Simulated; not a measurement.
# BeBr+ (triplet): correlated methods under varied settings at distance Br1–Be2 = 4.232 Å

Aim: run BeBr+ (triplet) at one geometry under a spread of methods and options, and see what each costs and gives.

Method: the settings change from run to run; program: unnamed code, Gaussian basis.

39 further runs of the same task are left out: 22 for a known fault of the program, 13 that didn't finish, 4 set aside as unsound or not needed.

**1. What is computed**

The geometry derives from a PBE0/def2-TZVP stationary point (not a proven minimum). One bond is set to the value named and the two fragments are kept rigid. No spin-orbit coupling is included. The filled d shell of Br may be among the frozen orbitals whatever the setting's name suggests; the logs give the count.

2 atoms, charge 1, spin multiplicity 3.

Atoms are counted from 1 here; the program's logs count them from 0.

No contacts short enough for the rule that draws bonds.

**2. NEVPT2(4,4)/6-31G**

Contents of in.yaml:

```yaml
crystal:
  periodic: [false, false, false]
  atoms:
    - {symbol: Br, position_ang: [0.000000, 0.000000, 0.000000]}
    - {symbol: Be, position_ang: [0.000000, 0.000000, 4.232000]}
basis:
  gaussian: {orbitals: 6-31G}
total_charge: 1
magnetization: {spin_polarized: false, initial_magnetization: 2}
correlation: {method: sc_nevpt2, electrons: all, active_space: {window: {electrons: 4, orbitals: 4}}}
```

Launch:

```sh
$ dft run in.yaml --threads 1 --pin off --events-out ev --progress --plain --max-ram 2393MiB
```

The log of the run:

```text
Functional definition: HF
  name "HF"
  cite "Fock, Z. Phys. 61, 126 (1930) doi:10.1007/BF01340294"
  parent pbe
  exchange = exact_x
  correlation = 0
384 factors; integrals over basis functions are off by at most 8.3e-4 eV
mean field evaluation 1: about -70376.5569 eV, gradient 1.5e1 eV
mean field evaluation 2: about -70376.5597 eV, gradient 1.5e1 eV
mean field evaluation 4: about -70377.3034 eV, gradient 6.2e-1 eV
mean field evaluation 8: about -70377.3096 eV, gradient 2.2e-3 eV
mean field evaluation 16: about -70377.3096 eV, gradient 2.4e-6 eV
mean field evaluation 32: about -70377.3047 eV, gradient 3.8e-1 eV
mean field -70377.30962113 eV, -2586.3184251226 hartree, gradient 5.7e-6 eV, S^2 2.000000; 8 other end points of the search recorded, 0 dependent functions left out
reference -70377.30962113 eV, -2586.3184251226 hartree; 20, 18 occupied and 18, 20 virtual orbitals, 384 factors
state -70377.40421044 eV, -2586.3219012158 hartree
state -70377.40421044 eV, -2586.3219012158 hartree; corrected -70383.13787981 eV, -2586.5326096786 hartree
Total energy: -70383.13787981 eV, -2586.5326096786 hartree
```

It took 8.5 s on 1 thread of AMD EPYC, shared host.

From the report: 18 determinants; active occupations 1.99, 1.00, 1.00, 0.01.

**3. CCSDT(Q)/B/cc-pVDZ**

Contents of in.yaml:

```yaml
crystal:
  periodic: [false, false, false]
  atoms:
    - {symbol: Br, position_ang: [0.000000, 0.000000, 0.000000]}
    - {symbol: Be, position_ang: [0.000000, 0.000000, 4.232000]}
basis:
  gaussian: {orbitals: cc-pVDZ}
total_charge: 1
magnetization: {spin_polarized: false, initial_magnetization: 2}
hamiltonian: {xc: {name: PBE}}
correlation: {method: ccsdt_q_b, electrons: outside_noble_gas}
output: {forces: true}
```

Launched as before.

The log of the run, shortened:

```text
Functional definition: PBE
  name "PBE"
  cite "Perdew, Burke & Ernzerhof, Phys. Rev. Lett. 77, 3865 (1996) doi:10.1103/PhysRevLett.77.3865"
  parent pbe
[...]
722 factors; integrals over basis functions are off by at most 1.2e-7 eV
[...]
mean field -70423.13738259 eV, -2588.0025642933 hartree, gradient 3.7e-6 eV, S^2 2.000000; 10 other end points of the search recorded, 0 dependent functions left out
[...]
15 core orbitals not correlated: weight in the atoms' cores, before any rotation towards them, 1.000 or more for the frozen orbitals, at most 0.000 for the correlated occupied ones
reference -70385.40884040 eV, -2586.6160659411 hartree; 5, 3 occupied and 21, 23 virtual orbitals, 722 factors
second order -2.81041841 eV of doubles, -0.40918287 eV of singles
cycle   1  -3.46285654 eV  change   -3.7e-1 eV  update   6.4e-2
[...]
cycle  23  -3.68875638 eV  change    2.7e-8 eV  update   9.0e-8
perturbative correction -0.00419165 eV, -0.0001540401 hartree
WARN: these amplitudes may be one of several solutions (largest doubles amplitude 0.05, level shift 0.96 eV)
[...]
Total energy: -70389.10178842 eV, -2586.7517792777 hartree
Atom 0 at     0.000000     0.000000     0.000000 Å, force    -0.000000    -0.000000     0.208288 eV/Å
Atom 1 at     0.000000     0.000000     4.232000 Å, force     0.000000    -0.000000    -0.208288 eV/Å
Dipole moment:     0.000000     0.000000     3.545395 e Å
```

Wall time 98 s (1 thread of AMD EPYC, shared host); peak memory 0.4 GiB.

From the report: correlation -3.6929 eV; T1 0.089; largest double amplitude 0.05. The orbitals are Kohn-Sham ones, so correlation energy and T1 don't compare with those on Hartree-Fock orbitals. The report flags that the cluster equations may have other roots.

**4. CCSD(T) on UHF/x2c-TZVPPall**

Contents of in.yaml:

```yaml
crystal:
  periodic: [false, false, false]
  atoms:
    - {symbol: Br, position_ang: [0.000000, 0.000000, 0.000000]}
    - {symbol: Be, position_ang: [0.000000, 0.000000, 4.232000]}
basis:
  gaussian: {orbitals: x2c-TZVPPall, point_charges: [{charge: -1.00, position_ang: [2.849, -0.206, -0.335]}]}
total_charge: 1
magnetization: {spin_polarized: true, initial_magnetization: 2}
correlation: {method: ccsd_t, electrons: outside_noble_gas}
accuracy: high
scf: {lower_state_search: full}
output: {forces: true}
```

Same command.

The log of the run, shortened:

```text
Functional definition: HF
  name "HF"
  cite "Fock, Z. Phys. 61, 126 (1930) doi:10.1007/BF01340294"
  parent pbe
[...]
816 factors; integrals over basis functions are off by at most 4.5e-9 eV
[...]
mean field -71262.30249612 eV, -2618.8413134090 hartree, gradient 8.6e-8 eV, S^2 2.009557; 17 other end points of the search recorded, 0 dependent functions left out
determinant -71262.30249612 eV, -2618.8413134090 hartree, with singles and doubles -71266.50541146 eV, -2618.9957676989 hartree
determinant -71261.82003752 eV, -2618.8235833823 hartree, with singles and doubles -71266.04982958 eV, -2618.9790253736 hartree
determinant -71261.56147665 eV, -2618.8140814456 hartree, with singles and doubles -71265.76984548 eV, -2618.9687361475 hartree
determinant -71261.45262451 eV, -2618.8100812034 hartree, with singles and doubles -71266.04563833 eV, -2618.9788713479 hartree
[...]
determinant -71261.45262451 eV, -2618.8100812034 hartree, with singles and doubles -71266.07169502 eV, -2618.9798289136 hartree
15 core orbitals not correlated: weight in the atoms' cores, before any rotation towards them, 1.000 or more for the frozen orbitals, at most 0.000 for the correlated occupied ones
reference -71262.30249612 eV, -2618.8413134090 hartree; 5, 3 occupied and 47, 49 virtual orbitals, 816 factors
second order -3.67146015 eV of doubles, -0.00000000 eV of singles
cycle   1  -4.22159197 eV  change    4.2e-8 eV  update   3.0e-6
[...]
cycle  24  -4.22159450 eV  change   8.0e-11 eV  update  6.0e-10
perturbative correction -0.14318708 eV, -0.0052620280 hartree
[...]
Total energy: -71266.66727770 eV, -2619.0017161733 hartree
Relativity: scalar
Atom 0 at     0.000000     0.000000     0.000000 Å, force     0.989138    -0.071521     0.368558 eV/Å
Atom 1 at     0.000000     0.000000     4.232000 Å, force     0.185188    -0.013390    -0.781725 eV/Å
Dipole moment:     0.279435    -0.020205     2.824965 e Å
```

Wall time 1.7 min (1 thread of AMD EPYC, shared host); peak memory 0.34 GiB.

From the report: ⟨S²⟩ of the determinant 2.010 (pure triplet: 2.00); correlation -4.3648 eV; T1 0.045; largest double amplitude 0.04.

**5. BCCD on UHF/cc-pVDZ**

Contents of in.yaml:

```yaml
crystal:
  periodic: [false, false, false]
  atoms:
    - {symbol: Br, position_ang: [0.000000, 0.000000, 0.000000]}
    - {symbol: Be, position_ang: [0.000000, 0.000000, 4.232000]}
basis:
  gaussian: {orbitals: cc-pVDZ}
total_charge: 1
magnetization: {spin_polarized: true, initial_magnetization: 2}
correlation: {method: bccd, electrons: valence}
accuracy: high
scf: {lower_state_search: full}
output: {forces: true}
```

The command is unchanged.

The log of the run, shortened:

```text
Functional definition: HF
  name "HF"
  cite "Fock, Z. Phys. 61, 126 (1930) doi:10.1007/BF01340294"
  parent pbe
[...]
701 factors; integrals over basis functions are off by at most 4.6e-9 eV
[...]
mean field -70386.31187563 eV, -2586.6492518735 hartree, gradient 1.4e-8 eV, S^2 2.005860; 11 other end points of the search recorded, 0 dependent functions left out
determinant -70386.31187563 eV, -2586.6492518735 hartree, with singles and doubles -70389.54918346 eV, -2586.7682207422 hartree
determinant -70386.09434679 eV, -2586.6412578363 hartree, with singles and doubles -70389.32735702 eV, -2586.7600687707 hartree
determinant -70383.52130732 eV, -2586.5467003798 hartree, with singles and doubles -70387.42271429 eV, -2586.6900744413 hartree
determinant -70386.31187563 eV, -2586.6492518735 hartree, with singles and doubles -70389.55588835 eV, -2586.7684671424 hartree
determinant -70386.09434679 eV, -2586.6412578363 hartree, with singles and doubles -70389.33026244 eV, -2586.7601755432 hartree
9 core orbitals not correlated: weight in the atoms' cores, before any rotation towards them, 1.000 or more for the frozen orbitals, at most 0.000 for the correlated occupied ones
reference -70386.31187563 eV, -2586.6492518735 hartree; 11, 9 occupied and 21, 23 virtual orbitals, 701 factors
second order -2.88308588 eV of doubles, -0.00000000 eV of singles
cycle   1  -3.24265990 eV  change    1.4e-3 eV  update   1.3e-3
[...]
cycle  20  -3.24250364 eV  change  -2.8e-11 eV  update   1.1e-9
[...]
Total energy: -70389.55437927 eV, -2586.7684116846 hartree
Atom 0 at     0.000000     0.000000     0.000000 Å, force    -0.000000    -0.000000     0.202296 eV/Å
Atom 1 at     0.000000     0.000000     4.232000 Å, force     0.000000     0.000000    -0.202296 eV/Å
Dipole moment:    -0.000000     0.000000     3.564225 e Å
```

Wall time 42 s (1 thread of AMD EPYC, shared host).

From the report: ⟨S²⟩ of the determinant 2.006 (pure triplet: 2.00); correlation -3.2425 eV; largest double amplitude 0.05.

**6. All runs side by side**

Where basis and cores are those of an earlier UCCSDT(Q)/cc-pVDZ run (-70389.2776 eV), and the state is the same kind, the miss against it is given. † marks a result that the program doubts.

| level | correlated | functions | energy (eV) | from UCCSDT(Q) (meV) | time |
| --- | --- | --- | --- | --- | --- |
| NEVPT2(4,4)/6-31G | all | 38 | -70383.1379 |  | 8.5 s |
| CCSDT(Q)/B/cc-pVDZ (on PBE orbitals) † | outside noble gas | 41 | -70389.1018 | 175.8 | 98 s |
| CCSD(T) on UHF/x2c-TZVPPall (beside a point charge) | outside noble gas | 67 | -71266.6673 |  | 1.7 min |
| BCCD on UHF/cc-pVDZ | valence | 41 | -70389.5544 |  | 42 s |

**7. Summary of results**

| quantity | value |
| --- | --- |
| runs | 4 |
| quickest | NEVPT2(4,4)/6-31G, 8.5 s |
| slowest | CCSD(T) on UHF/x2c-TZVPPall (beside a point charge), 1.7 min |

Total energies in different bases, with other cores or another treatment of relativity can't be set against each other. CCSD(T) on UHF/x2c-TZVPPall (beside a point charge) took 12 times as long as NEVPT2(4,4)/6-31G; the jobs differ in more than the method. Cores frozen from Kohn-Sham orbitals shift the total energy.
